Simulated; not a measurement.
# Li2RuN2: the effect of Hubbard term

Crystal: Li2RuN2.

```
CELL_PARAMETERS angstrom
3.16423 0.00000 0.00000
-1.58212 2.74031 0.00000
0.00000 0.00000 5.21145
ATOMIC_POSITIONS crystal
Ru 0.00000 0.00000 0.00000
N 0.33333 0.66667 0.21301
N 0.66667 0.33333 0.78699
Li 0.33333 0.66667 0.63982
Li 0.66667 0.33333 0.36018
```

The cell comes from a database or a generator and needn't be the stable form of this composition.

Alike in all runs:

- Program: an electronic-structure code
- Task: projected density of states
- Functional: PBE
- Potentials or basis: built-in PAW
- Cutoff: 420 eV (not typed: the program's choice for these potentials)
- k mesh: 10 × 10 × 5
- Occupations: fermi-dirac, width 0.05 eV
- Spin: no spin polarisation
- Hubbard projectors: ortho-atomic (the default)
- Double counting: fll (the default)

```csv
Hubbard term,pressure (GPa),largest force (eV/Å)
none,-2.7,0.15
Ru d U = 1 eV,-2.8,0.15
Ru d U = 2 eV,?,?
Ru d U = 3 eV,-2.6,0.17
Ru d U = 4 eV,-2.2,0.20
Ru d U = 5 eV,-1.7,0.23
Ru d U = 6 eV,-0.8,0.26
Ru d U = 8 eV,2.0,0.30
```

**Question.** What does the run with Hubbard term Ru d U = 2 eV give?

**Answer.** Pressure -2.7 GPa; largest force 0.14 eV/Å.

Worked out: A parabola through the other rows of the pressure, of slope 0.0829 GPa per eV there, gives -2.9 GPa, against the run's -2.7. A parabola through the other rows of the largest force, of slope 0.0145 eV/Å per eV there, gives 0.17 eV/Å, against the run's 0.14.

Caveats: the density of states is complete only up to the lowest level of the last band computed; U without spin polarisation on a metal has little footing (some runs).

Timing: 8 timed runs behind this (inputs of 5 atoms) needed 3.1 to 4.2 s of wall time each (median 4.2 s), on 2 threads of Intel Xeon 6975P-C (Granite Rapids). Launch command: `dft run input.yaml --threads 2 --pin off --max-ram 5632MiB --backend cpu --events-out ev --progress --plain --runs-dir out`. The hosts were shared, and the program was a development build.
